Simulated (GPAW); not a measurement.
# BeCr3 (Pm-3m) in GPAW: notebook, part 2 of 2

GPAW 26.7.0. The steps go on from the part before.

### Step 4. Relaxation of cell and atoms, PBEsol, collinear spin, ferromagnetic start, target pressure 10 GPa, at which the enthalpy is minimised

The input, run.py:

```python
from ase.filters import FrechetCellFilter
from ase.io import read, write
from ase.optimize import BFGS
from ase.units import GPa
from gpaw import GPAW, PW, setup_paths

setup_paths.insert(0, '.')

atoms = read('POSCAR')
atoms.set_initial_magnetic_moments([3.0, 3.0, 3.0, 0.0])

calc = GPAW(mode=PW(800),
            xc='PBEsol',
            kpts={'size': (6, 6, 6), 'gamma': True},
            occupations={'name': 'fermi-dirac', 'width': 0.05},
            nbands=25,
            convergence={'density': 1e-05, 'forces': 0.0001},
            maxiter=150,
            txt='gpaw.txt')
atoms.calc = calc
opt = BFGS(FrechetCellFilter(atoms, scalar_pressure=10 * GPa), trajectory='relax.traj', logfile='-')
done = opt.run(fmax=0.02, steps=60)
calc.write('gs.gpw')
write('result.traj', atoms)
print('Converged:', done)
print('Cell:', atoms.cell.cellpar().round(4))
print('Volume:', round(atoms.get_volume(), 4))
print(atoms.get_scaled_positions().round(5))
```

The input, POSCAR:

```
BeCr3
1.0
    3.5112140000      0.0000000000      0.0000000000
    0.0000000000      3.5112140000      0.0000000000
    0.0000000000      0.0000000000      3.5112140000
Cr Be
3 1
Direct
    0.5000000000      0.5000000000      0.0000000000
    0.5000000000      0.0000000000      0.5000000000
    0.0000000000      0.5000000000      0.5000000000
    0.0000000000      0.0000000000      0.0000000000
```

The run is started by

```console
$ gpaw-setup -f PBEsol Be Cr
$ OMP_NUM_THREADS=1 python run.py
```

Wall time 2.8 min (1 thread of Arm Neoverse V2, shared host); peak memory 0.3 GiB.

It converged, with:

```
Free energy                                            : -33.7769 eV
Relaxed volume                                         : 10.02 Å³/atom
Relaxed cell                                           : a = 3.422 Å, b = 3.422 Å, c = 3.422 Å, α = 90.00°, β = 90.00°, γ = 90.00°
Space group after relaxing (to 0.05 Å)                 : Pm-3m (No. 221)
Energy change on relaxing (the enthalpy is what falls) : +3.0 meV/atom
Ionic steps                                            : 4
Pressure after relaxing                                : 9.9 GPa
Band gap on the k mesh                                 : none (metal or under the smearing width)
Net moment                                             : 0.00 μB per cell
```

The path:
```
step  energy change (eV)  largest force (eV/Å)  pressure (GPa)  volume (Å³)
   1              0.0000                0.0000           -8.21        43.29
   2             -0.0233                0.0000           -5.51        42.72
   3              0.0266                0.0000           11.40        39.86
   4              0.0119                0.0000            9.91        40.07
```

Final structure:
```
Cr Be
1.0
     3.42202    0.00000    0.00000
     0.00000    3.42202    0.00000
     0.00000    0.00000    3.42202
Cr Be
3 1
Direct
  0.50000 0.50000 0.00000
  0.50000 0.00000 0.50000
  0.00000 0.50000 0.50000
  0.00000 0.00000 0.00000
```

Levels at points of the mesh, in eV from the Fermi level:
Spin up:
| k point | band 6 | band 7 | band 8 | band 9 | band 10 | band 11 | band 12 | band 13 | band 14 | band 15 |
| --- | --- | --- | --- | --- | --- | --- | --- | --- | --- | --- |
| (0.00, 0.00, 0.00) | -3.18 | -3.18 | 0.64 | 0.64 | 0.64 | 1.94 | 1.94 | 1.97 | 1.97 | 1.97 |
| (0.50, 0.00, 0.00) | -2.63 | -1.55 | -0.78 | -0.78 | -0.15 | -0.13 | 0.42 | 0.81 | 0.81 | 1.19 |
| (0.50, 0.50, 0.00) | -1.95 | -1.87 | -1.87 | -0.62 | -0.62 | 0.32 | 0.32 | 0.42 | 1.31 | 1.43 |
| (0.50, 0.50, 0.50) | -0.96 | -0.96 | -0.90 | -0.90 | -0.90 | 0.48 | 0.48 | 0.48 | 1.28 | 1.28 |
Spin down:
```
           k point  band 8  band 9  band 10  band 11  band 12  band 13
(0.00, 0.00, 0.00)    0.64    0.64     0.64     1.94     1.94     1.97
(0.50, 0.00, 0.00)   -0.78   -0.78    -0.15    -0.13     0.42     0.81
(0.50, 0.50, 0.00)   -1.87   -0.62    -0.62     0.32     0.32     0.42
(0.50, 0.50, 0.50)   -0.90   -0.90    -0.90     0.48     0.48     0.48
```

Caveat: each step starts from the last one's moments, so a moment once lost doesn't come back; the starting moments collapsed, and a magnetic state may lie lower; the real-space grid changes only in steps as the cell moves.

### Step 5. Relaxation of cell and atoms, PBEsol, collinear spin, ferromagnetic start, target pressure 20 GPa, at which the enthalpy is minimised

run.py: that of step 4 with these lines changed.

```diff
@@ -8,3 +8,3 @@
 
-atoms = read('POSCAR')
+atoms = read('BeCr3.xyz')
 atoms.set_initial_magnetic_moments([3.0, 3.0, 3.0, 0.0])
@@ -20,3 +20,3 @@
 atoms.calc = calc
-opt = BFGS(FrechetCellFilter(atoms, scalar_pressure=10 * GPa), trajectory='relax.traj', logfile='-')
+opt = BFGS(FrechetCellFilter(atoms, scalar_pressure=20 * GPa), trajectory='relax.traj', logfile='-')
 done = opt.run(fmax=0.02, steps=60)
```

The input, BeCr3.xyz:

```xyz
4
Lattice="3.5112140000 0.0000000000 0.0000000000 0.0000000000 3.5112140000 0.0000000000 0.0000000000 0.0000000000 3.5112140000" Properties=species:S:1:pos:R:3 pbc="T T T"
Cr     1.7556070000      1.7556070000      0.0000000000
Cr     1.7556070000      0.0000000000      1.7556070000
Cr     0.0000000000      1.7556070000      1.7556070000
Be     0.0000000000      0.0000000000      0.0000000000
```

Potentials or basis: PAW data sets generated in the run's folder for this functional, pw.

The run is started by

```console
$ gpaw-setup -f PBEsol Be Cr
$ OMP_NUM_THREADS=1 python run.py
```

gpaw.txt:

```text
__  _  _
 | _ |_)|_||  |
 |__||  | ||/\| - 26.7.0

Input parameters:
  mode=PW(ecut=800.0),
  convergence={'density': 1e-05, 'forces': 0.0001},
  kpts=MonkhorstPack(size=(6, 6, 6), gamma=True),
  maxiter=150,
  nbands=25,
  occupations=Occupations(name='fermi-dirac', width=0.05),
  xc=XC(name='PBEsol')

Diagonalizing LCAO Hamiltonian
Converting LCAO to pw mode
   .--------.
  /|        |
 * |        |
 |Cr        |
 | .-Cr-----.
 |/    Cr  /
 Be-------*

Atoms  # Å, Bohr magnetons
|   | symbol |        x |        y |        z |    initial magnetic moments |
|---|--------|----------|----------|----------|-----------------------------|
| 0 |     Cr | 1.755607 | 1.755607 | 0.000000 | ( 0.0000,  0.0000,  3.0000) |
| 1 |     Cr | 1.755607 | 0.000000 | 1.755607 | ( 0.0000,  0.0000,  3.0000) |
| 2 |     Cr | 0.000000 | 1.755607 | 1.755607 | ( 0.0000,  0.0000,  3.0000) |
| 3 |     Be | 0.000000 | 0.000000 | 0.000000 | ( 0.0000,  0.0000,  0.0000) |

Unit cell  # Å
| periodic |        x |        y |        z |  lengths |    angles |
|----------|----------|----------|----------|----------|-----------|
|      yes | 3.511214 | 0.000000 | 0.000000 | 3.511214 | 90.000000 |
|      yes | 0.000000 | 3.511214 | 0.000000 | 3.511214 | 90.000000 |
|      yes | 0.000000 | 0.000000 | 3.511214 | 3.511214 | 90.000000 |

Number of symmetries: 48
Symmetry operations  # r_c * U_cc + t_c -> r_c
|    | kind |            matrix            |
|----|------|------------------------------|
|  0 |  E   |  1, 0, 0,  0, 1, 0,  0, 0, 1 |
|  1 |  σ   |  1, 0, 0,  0, 1, 0,  0, 0,-1 |
|  2 |  σ   |  1, 0, 0,  0, 0, 1,  0, 1, 0 |
|  3 |  C4  |  1, 0, 0,  0, 0, 1,  0,-1, 0 |
|  4 |  C4  |  1, 0, 0,  0, 0,-1,  0, 1, 0 |
|  5 |  σ   |  1, 0, 0,  0, 0,-1,  0,-1, 0 |
|  6 |  σ   |  1, 0, 0,  0,-1, 0,  0, 0, 1 |
|  7 |  C2  |  1, 0, 0,  0,-1, 0,  0, 0,-1 |
|  8 |  σ   |  0, 1, 0,  1, 0, 0,  0, 0, 1 |
[... 244 lines left out ...]
Stress tensor  # eV/Ang^3
|        x |        y |        z |
|----------|----------|----------|
| 0.051233 | 0.000000 | 0.000000 |
| 0.000000 | 0.051233 | 0.000000 |
| 0.000000 | 0.000000 | 0.051233 |
[... 309 lines left out ...]
| 2 |     Cr | -0.000000 |  1.685853 |  1.685853 | ( 0.0000,  0.0000,  0.0000) |
| 3 |     Be |  0.000000 |  0.000000 | -0.000000 | ( 0.0000,  0.0000, -0.0000) |

Unit cell  # Å
| periodic |         x |         y |         z |  lengths |    angles |
|----------|-----------|-----------|-----------|----------|-----------|
|      yes |  3.371705 | -0.000000 | -0.000000 | 3.371705 | 90.000000 |
|      yes | -0.000000 |  3.371705 |  0.000000 | 3.371705 | 90.000000 |
|      yes | -0.000000 |  0.000000 |  3.371705 | 3.371705 | 90.000000 |

Number of symmetries: 48
Symmetry operations  # r_c * U_cc + t_c -> r_c
|    | kind |            matrix            |
|----|------|------------------------------|
|  0 |  E   |  1, 0, 0,  0, 1, 0,  0, 0, 1 |
|  1 |  σ   |  1, 0, 0,  0, 1, 0,  0, 0,-1 |
|  2 |  σ   |  1, 0, 0,  0, 0, 1,  0, 1, 0 |
|  3 |  C4  |  1, 0, 0,  0, 0, 1,  0,-1, 0 |
|  4 |  C4  |  1, 0, 0,  0, 0,-1,  0, 1, 0 |
|  5 |  σ   |  1, 0, 0,  0, 0,-1,  0,-1, 0 |
|  6 |  σ   |  1, 0, 0,  0,-1, 0,  0, 0, 1 |
|  7 |  C2  |  1, 0, 0,  0,-1, 0,  0, 0,-1 |
|  8 |  σ   |  0, 1, 0,  1, 0, 0,  0, 0, 1 |
[... 238 lines left out ...]
No gap
No difference between direct/indirect transitions

Stress tensor  # eV/Ang^3
|         x |         y |         z |
|-----------|-----------|-----------|
| -0.144283 | -0.000000 |  0.000000 |
| -0.000000 | -0.144283 |  0.000000 |
|  0.000000 |  0.000000 | -0.144283 |

Forces  # eV/Ang
|        x |        y |        z |
|----------|----------|----------|
| -0.00000 |  0.00000 |  0.00000 |  # Cr   0
| -0.00000 | -0.00000 | -0.00000 |  # Cr   1
| -0.00000 | -0.00000 |  0.00000 |  # Cr   2
| -0.00000 |  0.00000 |  0.00000 |  # Be   3
[... 5 lines left out ...]
       Be   Cr

Atoms  # Å, Bohr magnetons
|   | symbol |         x |         y |         z |    initial magnetic moments |
|---|--------|-----------|-----------|-----------|-----------------------------|
| 0 |     Cr |  1.691847 |  1.691847 | -0.000000 | ( 0.0000,  0.0000,  0.0000) |
| 1 |     Cr |  1.691847 | -0.000000 |  1.691847 | ( 0.0000,  0.0000,  0.0000) |
| 2 |     Cr | -0.000000 |  1.691847 |  1.691847 | ( 0.0000,  0.0000,  0.0000) |
| 3 |     Be |  0.000000 |  0.000000 | -0.000000 | ( 0.0000,  0.0000, -0.0000) |

Unit cell  # Å
| periodic |         x |         y |        z |  lengths |    angles |
|----------|-----------|-----------|----------|----------|-----------|
|      yes |  3.383693 | -0.000000 | 0.000000 | 3.383693 | 90.000000 |
|      yes | -0.000000 |  3.383693 | 0.000000 | 3.383693 | 90.000000 |
|      yes | -0.000000 |  0.000000 | 3.383693 | 3.383693 | 90.000000 |

Number of symmetries: 48
Symmetry operations  # r_c * U_cc + t_c -> r_c
|    | kind |            matrix            |
|----|------|------------------------------|
|  0 |  E   |  1, 0, 0,  0, 1, 0,  0, 0, 1 |
|  1 |  σ   |  1, 0, 0,  0, 1, 0,  0, 0,-1 |
|  2 |  σ   |  1, 0, 0,  0, 0, 1,  0, 1, 0 |
|  3 |  C4  |  1, 0, 0,  0, 0, 1,  0,-1, 0 |
|  4 |  C4  |  1, 0, 0,  0, 0,-1,  0, 1, 0 |
|  5 |  σ   |  1, 0, 0,  0, 0,-1,  0,-1, 0 |
|  6 |  σ   |  1, 0, 0,  0,-1, 0,  0, 0, 1 |
|  7 |  C2  |  1, 0, 0,  0,-1, 0,  0, 0,-1 |
|  8 |  σ   |  0, 1, 0,  1, 0, 0,  0, 0, 1 |
[... 236 lines left out ...]
No gap
No difference between direct/indirect transitions

Stress tensor  # eV/Ang^3
|         x |         y |         z |
|-----------|-----------|-----------|
| -0.123258 | -0.000000 |  0.000000 |
| -0.000000 | -0.123258 |  0.000000 |
|  0.000000 |  0.000000 | -0.123258 |

Forces  # eV/Ang
|        x |        y |        z |
|----------|----------|----------|
| -0.00000 | -0.00000 |  0.00000 |  # Cr   0
|  0.00000 | -0.00000 | -0.00000 |  # Cr   1
| -0.00000 | -0.00000 |  0.00000 |  # Cr   2
| -0.00000 | -0.00000 |  0.00000 |  # Be   3

# Writing to gs.gpw (mode='')
```

It took 2.8 min on 1 thread of Arm Neoverse V2, shared host; peak memory 0.29 GiB.

What came out:

- Free energy: -33.6515 eV
- Relaxed volume: 9.69 Å³/atom
- Relaxed cell: a = 3.384 Å, b = 3.384 Å, c = 3.384 Å, α = 90.00°, β = 90.00°, γ = 90.00°
- Space group after relaxing (to 0.05 Å): Pm-3m (No. 221)
- Energy change on relaxing (the enthalpy is what falls): +34.3 meV/atom
- Ionic steps: 4
- Pressure after relaxing: 19.7 GPa
- Band gap on the k mesh: none (metal or under the smearing width)
- Net moment: 0.00 μB per cell

Step by step:
| step | energy change (eV) | largest force (eV/Å) | pressure (GPa) | volume (Å³) |
| --- | --- | --- | --- | --- |
| 1 | 0.0000 | 0.0000 | -8.21 | 43.29 |
| 2 | -0.0317 | 0.0000 | -3.96 | 42.41 |
| 3 | 0.1930 | 0.0000 | 23.12 | 38.33 |
| 4 | 0.1371 | 0.0000 | 19.75 | 38.74 |

Final structure:
```
CELL_PARAMETERS angstrom
3.38369 0.00000 0.00000
0.00000 3.38369 0.00000
0.00000 0.00000 3.38369
ATOMIC_POSITIONS crystal
Cr 0.50000 0.50000 0.00000
Cr 0.50000 0.00000 0.50000
Cr 0.00000 0.50000 0.50000
Be 0.00000 0.00000 0.00000
```

Caveat: each step starts from the last one's moments, so a moment once lost doesn't come back; the starting moments collapsed, and a magnetic state may lie lower; the real-space grid changes only in steps as the cell moves.
